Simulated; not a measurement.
# CH9GaSi2: single points with varied inputs

Aim: run CH9GaSi2 under a spread of inputs, and see what each costs and gives.

The runs use an electronic-structure code, Gaussian basis; the settings change from run to run.

## 1. The geometry

The geometry comes from an earlier relaxation with PBE0-D4 in a triple-zeta def2 set; it is a stationary point, not always the lowest conformer.

SMILES `[SiH3]C[SiH2][GaH2]`, 13 atoms, charge 0, spin multiplicity 1.

Atoms are counted from 1 here; the program's logs count them from 0.

Bond lengths: Si1–C2 1.858 Å, Si1–H5 1.486 Å, Si1–H6 1.484 Å, Si1–H7 1.522 Å, C2–Si3 1.900 Å, C2–H8 1.093 Å, C2–H9 1.095 Å, Si3–Ga4 2.421 Å, Si3–H10 1.491 Å, Si3–H11 1.491 Å, Ga4–H12 1.576 Å, Ga4–H13 1.571 Å. Angles: C2–Si1–H5 116.3°, C2–Si1–H6 112.1°, C2–Si1–H7 107.1°, H5–Si1–H6 109.8°, H5–Si1–H7 105.2°, H6–Si1–H7 105.5°, Si1–C2–Si3 105.3°, Si1–C2–H8 112.5°, Si1–C2–H9 108.6°, Si3–C2–H8 113.6°, Si3–C2–H9 108.4°, H8–C2–H9 108.2°, C2–Si3–Ga4 100.4°, C2–Si3–H10 110.6°, C2–Si3–H11 108.3°, Ga4–Si3–H10 115.6°, Ga4–Si3–H11 114.2°, H10–Si3–H11 107.3° and more.

## 2. PBEsol/6-31G

Set apart from the defaults: multiplicity 3, D3(BJ) dispersion.

File in.yaml:

```yaml
crystal:
  periodic: [false, false, false]
  atoms:
    - {symbol: Si, position_ang: [-1.549678, 0.122475, 0.301753]}
    - {symbol: C, position_ang: [-0.277525, 1.323183, -0.324680]}
    - {symbol: Si, position_ang: [1.400935, 0.570443, 0.150988]}
    - {symbol: Ga, position_ang: [0.955834, -1.776609, -0.243610]}
    - {symbol: H, position_ang: [-2.928579, 0.290065, -0.226957]}
    - {symbol: H, position_ang: [-1.582762, 0.065724, 1.784390]}
    - {symbol: H, position_ang: [-1.115839, -1.265295, -0.149166]}
    - {symbol: H, position_ang: [-0.429448, 2.333703, 0.061898]}
    - {symbol: H, position_ang: [-0.342193, 1.362250, -1.417096]}
    - {symbol: H, position_ang: [2.495268, 1.166306, -0.668125]}
    - {symbol: H, position_ang: [1.679326, 0.909476, 1.575711]}
    - {symbol: H, position_ang: [0.787993, -2.243218, -1.739727]}
    - {symbol: H, position_ang: [0.906648, -2.858513, 0.894610]}
basis:
  gaussian: {orbitals: 6-31G}
magnetization: {spin_polarized: true, initial_magnetization: 2}
hamiltonian: {xc: {name: PBEsol}, dispersion: d3bj}
output: {forces: true}
```

On the command line:

```
> dft run in.yaml --threads 4 --pin off --events-out ev --progress --plain --max-ram 10444MiB
```

Standard output, cut to the lines that bear on the results:

```text
Functional definition: PBEsol
  name "PBEsol"
  cite "Perdew et al., Phys. Rev. Lett. 100, 136406 (2008) doi:10.1103/PhysRevLett.100.136406"
  cite "Perdew, Burke & Ernzerhof, Phys. Rev. Lett. 77, 3865 (1996) doi:10.1103/PhysRevLett.77.3865"
  parent pbesol
[...]
945 factors; integrals over basis functions are off by at most 6.3e-4 eV
[...]
mean field -69207.87045404 eV, -2543.3423284066 hartree, gradient 6.1e-5 eV, S^2 2.001449; 5 other end points of the search recorded, 0 dependent functions left out
[...]
reference -69207.87051504 eV, -2543.3423306483 hartree; 38, 36 occupied and 44, 46 virtual orbitals, 945 factors
Total energy: -69208.02147804 eV, -2543.3478784363 hartree
Atom 0 at    -1.549678     0.122475     0.301753 Å, force    -1.551641    -0.459950     0.214561 eV/Å
Atom 1 at    -0.277525     1.323183    -0.324680 Å, force     0.217859    -0.193257    -0.589064 eV/Å
Atom 2 at     1.400935     0.570443     0.150988 Å, force     0.350434     1.237920     0.071618 eV/Å
Atom 3 at     0.955834    -1.776609    -0.243610 Å, force     0.302958    -2.076657    -0.293265 eV/Å
Atom 4 at    -2.928579     0.290065    -0.226957 Å, force    -0.537821     0.429941    -0.196000 eV/Å
Atom 5 at    -1.582762     0.065724     1.784390 Å, force     0.083839     0.064807     0.551969 eV/Å
Atom 6 at    -1.115839    -1.265295    -0.149166 Å, force     0.096448    -0.155716    -0.064966 eV/Å
Atom 7 at    -0.429448     2.333703     0.061898 Å, force     0.132710     0.379251     0.441821 eV/Å
Atom 8 at    -0.342193     1.362250    -1.417096 Å, force    -0.023569     0.041627    -0.456593 eV/Å
Atom 9 at     2.495268     1.166306    -0.668125 Å, force     0.407730    -0.119035    -0.474937 eV/Å
Atom 10 at     1.679326     0.909476     1.575711 Å, force     0.098913    -0.358794     0.560420 eV/Å
Atom 11 at     0.787993    -2.243218    -1.739727 Å, force     0.234334     0.674902    -0.201368 eV/Å
Atom 12 at     0.906648    -2.858513     0.894610 Å, force     0.187808     0.534963     0.435803 eV/Å
Dipole moment:    -0.177221     0.674441    -0.014071 e Å
```

It took 3.5 s on 4 threads of Arm Neoverse V1, shared host.

Largest force 2.119 eV/Å, dipole 3.35 D, ⟨S²⟩ 2.001.

## 3. wB97X/STO-3G

Set apart from the defaults: atoms shaken by 0.15 Å, relativity set to scalar.

File in.yaml:

```yaml
crystal:
  periodic: [false, false, false]
  atoms:
    - {symbol: Si, position_ang: [-1.403442, 0.352119, 0.261173]}
    - {symbol: C, position_ang: [-0.578412, 1.557999, -0.626410]}
    - {symbol: Si, position_ang: [1.470016, 0.803001, 0.008038]}
    - {symbol: Ga, position_ang: [0.899143, -1.951349, -0.409998]}
    - {symbol: H, position_ang: [-3.163626, 0.457773, -0.405401]}
    - {symbol: H, position_ang: [-1.673065, 0.238208, 1.934928]}
    - {symbol: H, position_ang: [-0.925630, -1.196000, 0.106163]}
    - {symbol: H, position_ang: [-0.805571, 2.310508, 0.220418]}
    - {symbol: H, position_ang: [0.053116, 1.464255, -1.518837]}
    - {symbol: H, position_ang: [2.582073, 0.944468, -0.661143]}
    - {symbol: H, position_ang: [1.743942, 0.832818, 1.481496]}
    - {symbol: H, position_ang: [0.887410, -2.103035, -2.012210]}
    - {symbol: H, position_ang: [0.741234, -2.729556, 0.834200]}
basis:
  gaussian: {orbitals: STO-3G}
hamiltonian: {xc: {name: wB97X}, pseudopotentials: {relativity: scalar}}
output: {forces: true}
```

The command is unchanged.

Standard output, cut to the lines that bear on the results:

```text
Functional definition: wB97X
  name "wB97X"
  cite "Chai & Head-Gordon, J. Chem. Phys. 128, 084106 (2008) doi:10.1063/1.2834918"
  cite "Becke, J. Chem. Phys. 107, 8554 (1997) doi:10.1063/1.475007"
[...]
  # The coefficients of nought are those of the uniform gas.
[...]
      + exact_x_lr(omega)
[...]
      + integral(e_c_pw_opposite_spin*poly(b97_u_opposite, 1, cos1, cos2, cos3, cos4))
570 factors; integrals over basis functions are off by at most 6.8e-5 eV
241 factors; integrals over basis functions are off by at most 1.5e-6 eV
[...]
mean field -68924.29020793 eV, -2532.9209465797 hartree, gradient 1.1e-5 eV, S^2 0.000000; 6 other end points of the search recorded, 0 dependent functions left out
[...]
reference -68924.29018200 eV, -2532.9209456266 hartree; 37, 37 occupied and 13, 13 virtual orbitals, 570 factors
Total energy: -68924.29018200 eV, -2532.9209456266 hartree
[...]
Atom 3 at     0.899143    -1.951349    -0.409998 Å, force    -0.050833     1.614750    -0.338656 eV/Å
Atom 4 at    -3.163626     0.457773    -0.405401 Å, force     4.731834    -0.616858     1.962586 eV/Å
Atom 5 at    -1.673065     0.238208     1.934928 Å, force     1.234832     1.112950    -3.952003 eV/Å
Atom 6 at    -0.925630    -1.196000     0.106163 Å, force    -0.374679     1.803579    -0.556353 eV/Å
Atom 7 at    -0.805571     2.310508     0.220418 Å, force     1.367803     1.247952    -3.388662 eV/Å
Atom 8 at     0.053116     1.464255    -1.518837 Å, force    -2.074779     1.565252    -0.939905 eV/Å
Atom 9 at     2.582073     0.944468    -0.661143 Å, force     3.831897     1.687194    -2.649571 eV/Å
Atom 10 at     1.743942     0.832818     1.481496 Å, force    -0.264980     0.648586    -1.281176 eV/Å
Atom 11 at     0.887410    -2.103035    -2.012210 Å, force    -0.173396     0.468399     3.548923 eV/Å
Atom 12 at     0.741234    -2.729556     0.834200 Å, force     0.431576     1.693845    -2.412381 eV/Å
Dipole moment:     0.009453     0.699244     0.128983 e Å
```

Run time: 5.5 s. Hardware: 4 threads of Arm Neoverse V1, shared host.

Largest force 11.553 eV/Å, dipole 3.42 D.

## 4. rPW86-PBE/def2-TZVPP

Set apart from the defaults: unrestricted orbitals, atoms shaken by 0.08 Å, finite nuclei, D3(BJ) with three-body dispersion.

File in.yaml:

```yaml
crystal:
  periodic: [false, false, false]
  atoms:
    - {symbol: Si, position_ang: [-1.548920, -0.032851, 0.407751]}
    - {symbol: C, position_ang: [-0.184710, 1.344265, -0.341578]}
    - {symbol: Si, position_ang: [1.422260, 0.550059, 0.090056]}
    - {symbol: Ga, position_ang: [0.970321, -1.692930, -0.271638]}
    - {symbol: H, position_ang: [-2.889015, 0.285340, -0.270489]}
    - {symbol: H, position_ang: [-1.585411, 0.115711, 1.817966]}
    - {symbol: H, position_ang: [-1.041719, -1.332213, -0.136319]}
    - {symbol: H, position_ang: [-0.503441, 2.427129, -0.063426]}
    - {symbol: H, position_ang: [-0.276142, 1.485216, -1.467731]}
    - {symbol: H, position_ang: [2.479896, 1.140156, -0.812311]}
    - {symbol: H, position_ang: [1.739069, 0.995322, 1.646325]}
    - {symbol: H, position_ang: [0.879624, -2.231429, -1.716831]}
    - {symbol: H, position_ang: [1.024346, -2.792947, 0.889602]}
basis:
  gaussian: {orbitals: def2-TZVPP, nuclear_model: gaussian}
magnetization: {spin_polarized: true, initial_magnetization: 0}
hamiltonian: {xc: {name: rPW86-PBE}, dispersion: d3bjatm}
```

The command is unchanged.

Standard output:

```text
Functional definition: rPW86-PBE
  name "rPW86-PBE"
  cite "Murray, Lee & Langreth, J. Chem. Theory Comput. 5, 2754 (2009) doi:10.1021/ct900365q"
  cite "Perdew, Burke & Ernzerhof, Phys. Rev. Lett. 77, 3865 (1996) doi:10.1103/PhysRevLett.77.3865"
  parent pbe
  exchange = rpw86_x
  correlation = pbe_c
1655 factors; their error is unknown
mean field evaluation 1: about -69345.9677 eV, gradient 5.4e1 eV
mean field evaluation 2: about -69292.5533 eV, gradient 9.9e1 eV
mean field evaluation 4: about -69357.5205 eV, gradient 6.1e0 eV
mean field evaluation 8: about -69357.7281 eV, gradient 2.7e-1 eV
mean field evaluation 16: about -69357.6782 eV, gradient 4.7e-4 eV
mean field -69357.67821809 eV, -2548.8476621919 hartree, gradient 1.5e-5 eV, S^2 0.000000; 0 other end points of the search recorded, 0 dependent functions left out
reference -69357.67836403 eV, -2548.8476675553 hartree; 37, 37 occupied and 252, 252 virtual orbitals, 1655 factors
Total energy: -69358.01611449 eV, -2548.8600796557 hartree
```

Wall time 14 s (4 threads of Arm Neoverse V1, shared host); peak memory 0.68 GiB.

⟨S²⟩ 0.000.

## 5. PBE-QIDH/STO-3G

Set apart from the defaults: the search for lower states set to light.

File in.yaml:

```yaml
crystal:
  periodic: [false, false, false]
  atoms:
    - {symbol: Si, position_ang: [-1.549678, 0.122475, 0.301753]}
    - {symbol: C, position_ang: [-0.277525, 1.323183, -0.324680]}
    - {symbol: Si, position_ang: [1.400935, 0.570443, 0.150988]}
    - {symbol: Ga, position_ang: [0.955834, -1.776609, -0.243610]}
    - {symbol: H, position_ang: [-2.928579, 0.290065, -0.226957]}
    - {symbol: H, position_ang: [-1.582762, 0.065724, 1.784390]}
    - {symbol: H, position_ang: [-1.115839, -1.265295, -0.149166]}
    - {symbol: H, position_ang: [-0.429448, 2.333703, 0.061898]}
    - {symbol: H, position_ang: [-0.342193, 1.362250, -1.417096]}
    - {symbol: H, position_ang: [2.495268, 1.166306, -0.668125]}
    - {symbol: H, position_ang: [1.679326, 0.909476, 1.575711]}
    - {symbol: H, position_ang: [0.787993, -2.243218, -1.739727]}
    - {symbol: H, position_ang: [0.906648, -2.858513, 0.894610]}
basis:
  gaussian: {orbitals: STO-3G}
hamiltonian: {xc: {name: PBE-QIDH}}
scf: {lower_state_search: light}
```

The command is unchanged.

Standard output, cut to the lines that bear on the results:

```text
Functional definition: PBE-QIDH
  name "PBE-QIDH"
  cite "Brémond, Sancho-García, Pérez-Jiménez & Adamo, J. Chem. Phys. 141, 031101 (2014) doi:10.1063/1.4890314"
  cite "Perdew, Burke & Ernzerhof, Phys. Rev. Lett. 77, 3865 (1996) doi:10.1103/PhysRevLett.77.3865"
[...]
570 factors; integrals over basis functions are off by at most 8.1e-5 eV
[...]
mean field -68476.25841797 eV, -2516.4560819855 hartree, gradient 5.2e-6 eV, S^2 0.000000; 6 other end points of the search recorded, 0 dependent functions left out; unrestricted orbitals would lower it
20 core orbitals not correlated: weight in the atoms' cores, before any rotation towards them, 0.999 or more for the frozen orbitals, at most 0.000 for the correlated occupied ones
reference -68476.25842584 eV, -2516.4560822745 hartree; 17, 17 occupied and 13, 13 virtual orbitals, 570 factors
second order -6.59637861 eV of doubles, -0.00000000 eV of singles
Total energy: -68478.45721871 eV, -2516.5368864221 hartree
```

It took 3.1 s on 4 threads of Arm Neoverse V1, shared host.

## 6. BHLYP/def2-SVP

Set apart from the defaults: density fitting with cc-pVTZ-jkfit, D3(BJ) with three-body dispersion.

in.yaml: that of step 5 with these lines changed.

```diff
@@ -17,4 +17,4 @@
 basis:
-  gaussian: {orbitals: STO-3G}
-hamiltonian: {xc: {name: PBE-QIDH}}
-scf: {lower_state_search: light}
+  gaussian: {orbitals: def2-SVP, fitting: {mean_field: cc-pVTZ-jkfit}}
+hamiltonian: {xc: {name: BHLYP}, dispersion: d3bjatm}
+output: {forces: true}
```

Same command.

Standard output, cut to the lines that bear on the results:

```text
Functional definition: BHLYP
  name "BHLYP"
  cite "Becke, J. Chem. Phys. 98, 1372 (1993) doi:10.1063/1.464304"
  cite "Becke, Phys. Rev. A 38, 3098 (1988) doi:10.1103/PhysRevA.38.3098"
  cite "Lee, Yang & Parr, Phys. Rev. B 37, 785 (1988) doi:10.1103/PhysRevB.37.785"
[...]
798 factors; integrals over basis functions are off by at most 1.3e-1 eV
[...]
mean field -69302.53110044 eV, -2546.8210429983 hartree, gradient 8.1e-5 eV, S^2 0.000000; 0 other end points of the search recorded, 0 dependent functions left out
[...]
reference -69302.53131199 eV, -2546.8210507729 hartree; 37, 37 occupied and 90, 90 virtual orbitals, 798 factors
Total energy: -69303.06400051 eV, -2546.8406267149 hartree
Atom 0 at    -1.549678     0.122475     0.301753 Å, force    -0.342280    -0.142419     0.023606 eV/Å
[...]
Atom 3 at     0.955834    -1.776609    -0.243610 Å, force     0.074642    -0.139434    -0.045271 eV/Å
Atom 4 at    -2.928579     0.290065    -0.226957 Å, force     0.102435     0.003841     0.043839 eV/Å
Atom 5 at    -1.582762     0.065724     1.784390 Å, force     0.014548     0.008445    -0.100400 eV/Å
Atom 6 at    -1.115839    -1.265295    -0.149166 Å, force    -0.054992     0.183304     0.065084 eV/Å
Atom 7 at    -0.429448     2.333703     0.061898 Å, force    -0.001921     0.033587     0.008674 eV/Å
Atom 8 at    -0.342193     1.362250    -1.417096 Å, force    -0.003214     0.008759    -0.018500 eV/Å
Atom 9 at     2.495268     1.166306    -0.668125 Å, force    -0.075146    -0.048675     0.052985 eV/Å
Atom 10 at     1.679326     0.909476     1.575711 Å, force    -0.025026    -0.038435    -0.088533 eV/Å
Atom 11 at     0.787993    -2.243218    -1.739727 Å, force     0.017848     0.010876     0.062470 eV/Å
Atom 12 at     0.906648    -2.858513     0.894610 Å, force     0.004830     0.044807    -0.045893 eV/Å
Dipole moment:    -0.193298     0.305806    -0.030641 e Å
```

Wall time 1.6 s (4 threads of Arm Neoverse V1, shared host); peak memory 0.25 GiB.

Largest force 0.371 eV/Å, dipole 1.74 D.

## 7. B97M-V/ANO-RCC-VTZP

Options: atoms shaken by 0.08 Å.

File in.yaml:

```yaml
crystal:
  periodic: [false, false, false]
  atoms:
    - {symbol: Si, position_ang: [-1.542701, 0.244932, 0.364753]}
    - {symbol: C, position_ang: [-0.348591, 1.402882, -0.388532]}
    - {symbol: Si, position_ang: [1.410603, 0.448380, 0.192275]}
    - {symbol: Ga, position_ang: [0.927391, -1.869290, -0.193496]}
    - {symbol: H, position_ang: [-2.905931, 0.356319, -0.347322]}
    - {symbol: H, position_ang: [-1.538946, 0.132343, 1.821556]}
    - {symbol: H, position_ang: [-1.238160, -1.262985, -0.100978]}
    - {symbol: H, position_ang: [-0.356494, 2.363963, -0.024376]}
    - {symbol: H, position_ang: [-0.332378, 1.252929, -1.593936]}
    - {symbol: H, position_ang: [2.466644, 0.961079, -0.654916]}
    - {symbol: H, position_ang: [1.853366, 1.041964, 1.605873]}
    - {symbol: H, position_ang: [0.901447, -2.200307, -1.784165]}
    - {symbol: H, position_ang: [0.899989, -2.778466, 0.929929]}
basis:
  gaussian: {orbitals: ANO-RCC-VTZP}
hamiltonian: {xc: {name: B97M-V}}
output: {forces: true}
```

Launched as before.

Standard output, cut to the lines that bear on the results:

```text
Functional definition: B97M-V
  name "B97M-V"
  cite "Mardirossian & Head-Gordon, J. Chem. Phys. 142, 074111 (2015) doi:10.1063/1.4907719"
  cite "Becke, J. Chem. Phys. 107, 8554 (1997) doi:10.1063/1.475007"
  cite "Vydrov & Van Voorhis, J. Chem. Phys. 133, 244103 (2010) doi:10.1063/1.3521275"
  # Of w^i u^j: cxij and so on, Table III.
[...]
  gx(w, u) = cx00 + cx01*u + cx02*u^2 + (cx10 + cx11*u)*w
  gss(w, u) = css00 + css02*u^2 + css10*w + (css32*w^3 + css42*w^4)*u^2
  gos(w, u) = cos00 + cos01*u + cos03*u^3 + cos10*w + cos32*w^3*u^2
[...]
      + integral(e_c_pw_mod_opposite_spin*gos(b97_w_opposite, b97_u_opposite)) + vv10(b, c)
1872 factors; their error is unknown
[...]
mean field -69851.66050648 eV, -2567.0011764570 hartree, gradient 1.7e-5 eV, S^2 0.000000; 0 other end points of the search recorded, 0 dependent functions left out
[...]
Atom 3 at     0.927391    -1.869290    -0.193496 Å, force    -0.121341     1.283703    -1.896890 eV/Å
Atom 4 at    -2.905931     0.356319    -0.347322 Å, force     0.431905    -0.011017     0.852370 eV/Å
Atom 5 at    -1.538946     0.132343     1.821556 Å, force    -0.122303     0.188690     0.300446 eV/Å
Atom 6 at    -1.238160    -1.262985    -0.100978 Å, force     0.314136     0.827708     0.285411 eV/Å
Atom 7 at    -0.356494     2.363963    -0.024376 Å, force    -0.067065     2.205457     0.308613 eV/Å
Atom 8 at    -0.332378     1.252929    -1.593936 Å, force    -0.203682     0.749438     3.034998 eV/Å
Atom 9 at     2.466644     0.961079    -0.654916 Å, force     0.563487     0.246905    -0.585084 eV/Å
Atom 10 at     1.853366     1.041964     1.605873 Å, force    -0.592752    -0.663130    -1.033791 eV/Å
Atom 11 at     0.901447    -2.200307    -1.784165 Å, force    -0.063730     0.019762     0.838412 eV/Å
Atom 12 at     0.899989    -2.778466     0.929929 Å, force    -0.112613    -1.404311     1.257815 eV/Å
Dipole moment:    -0.122737     0.169329     0.039526 e Å
```

It took 33 s on 4 threads of Arm Neoverse V1, shared host; peak memory 0.76 GiB.

Largest force 5.049 eV/Å, dipole 1.02 D.

## 8. PBEsol/6-31G*

Options: unrestricted orbitals, atoms shaken by 0.03 Å, D3(BJ) dispersion, the search for lower states set to full.

File in.yaml:

```yaml
crystal:
  periodic: [false, false, false]
  atoms:
    - {symbol: Si, position_ang: [-1.542340, 0.179912, 0.291344]}
    - {symbol: C, position_ang: [-0.246282, 1.347681, -0.294689]}
    - {symbol: Si, position_ang: [1.379616, 0.593205, 0.157717]}
    - {symbol: Ga, position_ang: [0.925302, -1.758671, -0.262107]}
    - {symbol: H, position_ang: [-2.904947, 0.287439, -0.235636]}
    - {symbol: H, position_ang: [-1.650596, 0.036141, 1.740716]}
    - {symbol: H, position_ang: [-1.112308, -1.306640, -0.147471]}
    - {symbol: H, position_ang: [-0.448962, 2.353059, 0.089754]}
    - {symbol: H, position_ang: [-0.321535, 1.428244, -1.388542]}
    - {symbol: H, position_ang: [2.523191, 1.190914, -0.623131]}
    - {symbol: H, position_ang: [1.655211, 0.934724, 1.553691]}
    - {symbol: H, position_ang: [0.785017, -2.213834, -1.742130]}
    - {symbol: H, position_ang: [0.893385, -2.835684, 0.925842]}
basis:
  gaussian: {orbitals: "6-31G*"}
magnetization: {spin_polarized: true, initial_magnetization: 0}
hamiltonian: {xc: {name: PBEsol}, dispersion: d3bj}
scf: {lower_state_search: full}
output: {forces: true}
```

Same command.

Standard output, cut to the lines that bear on the results:

```text
Functional definition: PBEsol
  name "PBEsol"
  cite "Perdew et al., Phys. Rev. Lett. 100, 136406 (2008) doi:10.1103/PhysRevLett.100.136406"
  cite "Perdew, Burke & Ernzerhof, Phys. Rev. Lett. 77, 3865 (1996) doi:10.1103/PhysRevLett.77.3865"
  parent pbesol
[...]
1375 factors; their error is unknown
[...]
mean field -69215.74424670 eV, -2543.6316849496 hartree, gradient 5.3e-5 eV, S^2 0.000000; 0 other end points of the search recorded, 0 dependent functions left out
[...]
reference -69215.74430265 eV, -2543.6316870058 hartree; 37, 37 occupied and 69, 69 virtual orbitals, 1375 factors
Total energy: -69215.89533035 eV, -2543.6372371716 hartree
Atom 0 at    -1.542340     0.179912     0.291344 Å, force     0.430334    -1.446040    -0.392122 eV/Å
Atom 1 at    -0.246282     1.347681    -0.294689 Å, force    -0.751727     0.625664    -0.450572 eV/Å
[...]
Atom 3 at     0.925302    -1.758671    -0.262107 Å, force    -0.020814     0.139373     0.656635 eV/Å
Atom 4 at    -2.904947     0.287439    -0.235636 Å, force    -0.623922     0.169149    -0.370544 eV/Å
Atom 5 at    -1.650596     0.036141     1.740716 Å, force     0.063256     0.072298     0.772036 eV/Å
Atom 6 at    -1.112308    -1.306640    -0.147471 Å, force    -0.083625     0.680411     0.112144 eV/Å
Atom 7 at    -0.448962     2.353059     0.089754 Å, force     0.109232     0.392722     0.232199 eV/Å
Atom 8 at    -0.321535     1.428244    -1.388542 Å, force    -0.019092    -0.091143    -0.323137 eV/Å
Atom 9 at     2.523191     1.190914    -0.623131 Å, force    -0.045477     0.026428    -0.083236 eV/Å
Atom 10 at     1.655211     0.934724     1.553691 Å, force     0.134982     0.110710     0.808666 eV/Å
Atom 11 at     0.785017    -2.213834    -1.742130 Å, force    -0.055864    -0.127210    -0.331957 eV/Å
Atom 12 at     0.893385    -2.835684     0.925842 Å, force    -0.005001     0.187412    -0.260796 eV/Å
Dipole moment:    -0.291774     0.428058    -0.057659 e Å
```

It took 2.6 s on 4 threads of Arm Neoverse V1, shared host.

Largest force 1.559 eV/Å, dipole 2.50 D, ⟨S²⟩ 0.000.

(Part 1 of 2 ends here.)
